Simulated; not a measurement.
**CH₃F₃SSi: a spread of methods and bases**

Aim: run CH₃F₃SSi under a spread of inputs, and see what each costs and gives.

Method: the settings change from run to run; program: unnamed code, Gaussian basis.

## Step 1: The relaxed structure

The structure was relaxed beforehand with PBE0-D4 in a triple-zeta def2 set.

9 atoms, charge 0, spin multiplicity 1.

Atoms are counted from 1 here; the program's logs count them from 0.

Bond lengths: C1–S2 1.824 Å, C1–H7 1.089 Å, C1–H8 1.089 Å, C1–H9 1.089 Å, S2–Si3 2.080 Å, Si3–F4 1.577 Å, Si3–F5 1.572 Å, Si3–F6 1.577 Å. Angles: S2–C1–H7 105.8°, S2–C1–H8 111.0°, S2–C1–H9 111.0°, H7–C1–H8 109.1°, H7–C1–H9 109.1°, H8–C1–H9 110.6°, C1–S2–Si3 98.2°, S2–Si3–F4 112.8°, S2–Si3–F5 109.0°, S2–Si3–F6 112.8°, F4–Si3–F5 108.4°, F4–Si3–F6 105.3°, F5–Si3–F6 108.4°.

Coordinates:

```xyz
9
CH3F3SSi
C    -0.0959   -1.2180    0.9090
S     1.2883   -0.4002    0.0478
Si    0.2087    1.1230   -0.8683
F    -0.9148    0.5804   -1.8336
F     1.1948    2.0158   -1.7066
F    -0.5423    2.0466    0.1669
H     0.3433   -2.0565    1.4472
H    -0.8290   -1.5949    0.1981
H    -0.5648   -0.5426    1.6223
```

## Step 2: PBE/def2-TZVP

Set apart from the defaults: finite nuclei.

in.yaml reads:

```yaml
crystal:
  periodic: [false, false, false]
  atoms:
    - {symbol: C, position_ang: [-0.095859, -1.217996, 0.908989]}
    - {symbol: S, position_ang: [1.288349, -0.400151, 0.047832]}
    - {symbol: Si, position_ang: [0.208706, 1.123045, -0.868284]}
    - {symbol: F, position_ang: [-0.914785, 0.580411, -1.833556]}
    - {symbol: F, position_ang: [1.194780, 2.015836, -1.706551]}
    - {symbol: F, position_ang: [-0.542286, 2.046595, 0.166870]}
    - {symbol: H, position_ang: [0.343327, -2.056466, 1.447216]}
    - {symbol: H, position_ang: [-0.828999, -1.594908, 0.198124]}
    - {symbol: H, position_ang: [-0.564833, -0.542567, 1.622259]}
basis:
  gaussian: {orbitals: def2-TZVP, nuclear_model: gaussian}
hamiltonian: {xc: {name: PBE}}
```

Command:

```console
dft run in.yaml --threads 4 --pin off --events-out ev --progress --plain --max-ram 10444MiB
```

Log:

```text
Functional definition: PBE
  name "PBE"
  cite "Perdew, Burke & Ernzerhof, Phys. Rev. Lett. 77, 3865 (1996) doi:10.1103/PhysRevLett.77.3865"
  parent pbe
  parameter kappa = 0.804
  parameter beta = 0.06672455060314922
  exchange = pbe_x(kappa = kappa, mu = beta*pi^2/3)
  correlation = pbe_c(beta = beta)
1293 factors; their error is unknown
mean field evaluation 1: about -27932.6854 eV, gradient 7.6e1 eV
mean field evaluation 2: about -27911.0353 eV, gradient 1.3e2 eV
mean field evaluation 4: about -27942.7522 eV, gradient 6.2e0 eV
mean field evaluation 8: about -27942.8267 eV, gradient 1.2e-1 eV
mean field evaluation 16: about -27942.8039 eV, gradient 1.1e-4 eV
mean field -27942.80393556 eV, -1026.8791043192 hartree, gradient 3.5e-5 eV, S^2 0.000000; 0 other end points of the search recorded, 0 dependent functions left out
reference -27942.80397193 eV, -1026.8791056557 hartree; 33, 33 occupied and 183, 183 virtual orbitals, 1293 factors
Total energy: -27942.80397193 eV, -1026.8791056557 hartree
```

It took 2.6 s on 4 threads of Arm Neoverse V1, shared host.

## Step 3: wPBEh/def2-TZVP

This run has multiplicity 3.

in.yaml, as its differences from that of step 2:

```diff
@@ -13,3 +13,5 @@
 basis:
-  gaussian: {orbitals: def2-TZVP, nuclear_model: gaussian}
-hamiltonian: {xc: {name: PBE}}
+  gaussian: {orbitals: def2-TZVP}
+magnetization: {spin_polarized: true, initial_magnetization: 2}
+hamiltonian: {xc: {name: wPBEh}}
+output: {forces: true}
```

The command is unchanged.

Log, shortened:

```text
Functional definition: wPBEh
  name "wPBEh"
  cite "Heyd, Scuseria & Ernzerhof, J. Chem. Phys. 118, 8207 (2003) doi:10.1063/1.1564060"
  cite "Krukau, Vydrov, Izmaylov & Scuseria, J. Chem. Phys. 125, 224106 (2006) doi:10.1063/1.2404663"
  cite "Heyd & Scuseria, J. Chem. Phys. 120, 7274 (2004) doi:10.1063/1.1668634"
  cite "Ernzerhof & Perdew, J. Chem. Phys. 109, 3313 (1998) doi:10.1063/1.476928"
  cite "Perdew, Burke & Ernzerhof, Phys. Rev. Lett. 77, 3865 (1996) doi:10.1103/PhysRevLett.77.3865"
  parent pbe
[...]
1319 factors; their error is unknown
89 factors; integrals over basis functions are off by at most 3.0e-7 eV
[...]
mean field -27941.04394084 eV, -1026.8144257061 hartree, gradient 7.7e-5 eV, S^2 2.006896; 4 other end points of the search recorded, 0 dependent functions left out
[...]
reference -27941.04398623 eV, -1026.8144273742 hartree; 34, 32 occupied and 182, 184 virtual orbitals, 1319 factors
Total energy: -27941.04398623 eV, -1026.8144273742 hartree
Atom 0 at    -0.095859    -1.217996     0.908989 Å, force    -1.468898    -1.804600     1.611712 eV/Å
Atom 1 at     1.288349    -0.400151     0.047832 Å, force     2.418937     0.710071    -0.980250 eV/Å
Atom 2 at     0.208706     1.123045    -0.868284 Å, force    -0.532098     0.428593    -0.216964 eV/Å
Atom 3 at    -0.914785     0.580411    -1.833556 Å, force     0.069112    -0.080008    -0.482740 eV/Å
Atom 4 at     1.194780     2.015836    -1.706551 Å, force    -0.173581     0.170009    -0.090781 eV/Å
Atom 5 at    -0.542286     2.046595     0.166870 Å, force     0.193428     0.415366     0.188752 eV/Å
Atom 6 at     0.343327    -2.056466     1.447216 Å, force     0.011917    -0.266577     0.192122 eV/Å
Atom 7 at    -0.828999    -1.594908     0.198124 Å, force    -0.286500     0.103649    -0.259388 eV/Å
Atom 8 at    -0.564833    -0.542567     1.622259 Å, force    -0.232317     0.323496     0.037537 eV/Å
Dipole moment:     0.066456    -0.331993     0.231368 e Å
```

It took 15 s on 4 threads of Arm Neoverse V1, shared host; peak memory 0.82 GiB.

Largest force 2.831 eV/Å, dipole 1.97 D, ⟨S²⟩ 2.007.

## Step 4: PBEsol/aug-cc-pVTZ

Options: charge +1, multiplicity 2, a point charge of 0.50 e beside it, high accuracy.

in.yaml, as its differences from that of step 3:

```diff
@@ -13,5 +13,7 @@
 basis:
-  gaussian: {orbitals: def2-TZVP}
-magnetization: {spin_polarized: true, initial_magnetization: 2}
-hamiltonian: {xc: {name: wPBEh}}
+  gaussian: {orbitals: aug-cc-pVTZ, point_charges: [{charge: 0.50, position_ang: [5.473, 0.582, -0.555]}]}
+total_charge: 1
+magnetization: {spin_polarized: true, initial_magnetization: 1}
+hamiltonian: {xc: {name: PBEsol}}
+accuracy: high
 output: {forces: true}
```

Launched as before.

Log, shortened:

```text
Functional definition: PBEsol
  name "PBEsol"
  cite "Perdew et al., Phys. Rev. Lett. 100, 136406 (2008) doi:10.1103/PhysRevLett.100.136406"
  cite "Perdew, Burke & Ernzerhof, Phys. Rev. Lett. 77, 3865 (1996) doi:10.1103/PhysRevLett.77.3865"
  parent pbesol
[...]
5453 factors; integrals over basis functions are off by at most 3.1e-9 eV
[...]
mean field -27871.05659698 eV, -1024.2424382585 hartree, gradient 4.2e-8 eV, S^2 0.752787; 2 other end points of the search recorded, 0 dependent functions left out
[...]
reference -27871.05660378 eV, -1024.2424385081 hartree; 33, 32 occupied and 320, 321 virtual orbitals, 5453 factors
Total energy: -27871.05660378 eV, -1024.2424385081 hartree
Atom 0 at    -0.095859    -1.217996     0.908989 Å, force     1.305332    -0.261144    -0.053071 eV/Å
Atom 1 at     1.288349    -0.400151     0.047832 Å, force     0.029515    -1.704737     1.228019 eV/Å
Atom 2 at     0.208706     1.123045    -0.868284 Å, force    -2.181847     2.965915    -1.833440 eV/Å
Atom 3 at    -0.914785     0.580411    -1.833556 Å, force     0.298550    -0.713191     0.158628 eV/Å
Atom 4 at     1.194780     2.015836    -1.706551 Å, force     0.564365    -0.322131     0.150453 eV/Å
Atom 5 at    -0.542286     2.046595     0.166870 Å, force     0.373223    -0.411466     0.567342 eV/Å
Atom 6 at     0.343327    -2.056466     1.447216 Å, force     0.221637    -0.296600     0.173196 eV/Å
Atom 7 at    -0.828999    -1.594908     0.198124 Å, force    -0.509925     0.035199    -0.593479 eV/Å
Atom 8 at    -0.564833    -0.542567     1.622259 Å, force    -0.356112     0.656045     0.241138 eV/Å
Dipole moment:     0.091114    -1.188535     0.836315 e Å
```

It took 64 s on 4 threads of Arm Neoverse V1, shared host; peak memory 4.2 GiB.

Largest force 4.113 eV/Å, ⟨S²⟩ 0.753.

## Step 5: B2GP-PLYP/def2-TZVP

Set apart from the defaults: charge -1, multiplicity 2, atoms shaken by 0.08 Å, high accuracy.

in.yaml reads:

```yaml
crystal:
  periodic: [false, false, false]
  atoms:
    - {symbol: C, position_ang: [-0.100196, -1.141770, 0.858403]}
    - {symbol: S, position_ang: [1.315445, -0.398191, 0.155918]}
    - {symbol: Si, position_ang: [0.167456, 1.094196, -0.930930]}
    - {symbol: F, position_ang: [-0.831448, 0.595034, -1.694405]}
    - {symbol: F, position_ang: [1.106585, 2.080832, -1.677920]}
    - {symbol: F, position_ang: [-0.555707, 1.950800, 0.192891]}
    - {symbol: H, position_ang: [0.384843, -2.065074, 1.495585]}
    - {symbol: H, position_ang: [-0.892261, -1.657820, 0.183077]}
    - {symbol: H, position_ang: [-0.539845, -0.504447, 1.774089]}
basis:
  gaussian: {orbitals: def2-TZVP}
total_charge: -1
magnetization: {spin_polarized: true, initial_magnetization: 1}
hamiltonian: {xc: {name: B2GP-PLYP}}
accuracy: high
output: {forces: true}
```

Launched as before.

Log, shortened:

```text
Functional definition: B2GP-PLYP
  name "B2GP-PLYP"
  cite "Karton, Tarnopolsky, Lamère, Schatz & Martin, J. Phys. Chem. A 112, 12868 (2008) doi:10.1021/jp801805p"
  cite "Becke, Phys. Rev. A 38, 3098 (1988) doi:10.1103/PhysRevA.38.3098"
  cite "Lee, Yang & Parr, Phys. Rev. B 37, 785 (1988) doi:10.1103/PhysRevB.37.785"
[...]
3778 factors; integrals over basis functions are off by at most 1.7e-8 eV
[...]
mean field -27927.28277108 eV, -1026.3087120449 hartree, gradient 5.7e-8 eV, S^2 0.753312; 6 other end points of the search recorded, 0 dependent functions left out
14 core orbitals not correlated: weight in the atoms' cores, before any rotation towards them, 1.000 or more for the frozen orbitals, at most 0.000 for the correlated occupied ones
reference -27927.28279138 eV, -1026.3087127911 hartree; 20, 19 occupied and 182, 183 virtual orbitals, 3778 factors
second order -37.88891158 eV of doubles, -0.00000000 eV of singles
[...]
Total energy: -27940.92279955 eV, -1026.8099738457 hartree
Atom 0 at    -0.100196    -1.141770     0.858403 Å, force    -2.066068    -2.910955     4.094739 eV/Å
Atom 1 at     1.315445    -0.398191     0.155918 Å, force     2.019486     1.824022    -2.027067 eV/Å
Atom 2 at     0.167456     1.094196    -0.930930 Å, force    11.761831     2.854028    12.050580 eV/Å
Atom 3 at    -0.831448     0.595034    -1.694405 Å, force   -12.271631    -5.510119   -10.545458 eV/Å
Atom 4 at     1.106585     2.080832    -1.677920 Å, force     0.754138     1.044356    -1.139847 eV/Å
Atom 5 at    -0.555707     1.950800     0.192891 Å, force    -0.346427     1.252653     0.179587 eV/Å
Atom 6 at     0.384843    -2.065074     1.495585 Å, force    -0.803616     1.442718    -1.186311 eV/Å
Atom 7 at    -0.892261    -1.657820     0.183077 Å, force     0.692222     1.040373     0.631017 eV/Å
Atom 8 at    -0.539845    -0.504447     1.774089 Å, force     0.260064    -1.037076    -2.057242 eV/Å
Dipole moment:    -0.078720     0.917510    -0.891562 e Å
```

It took 2 min on 4 threads of Arm Neoverse V1, shared host; peak memory 1.8 GiB.

Largest force 17.093 eV/Å, ⟨S²⟩ 0.753.

[end of part 1 of 2]
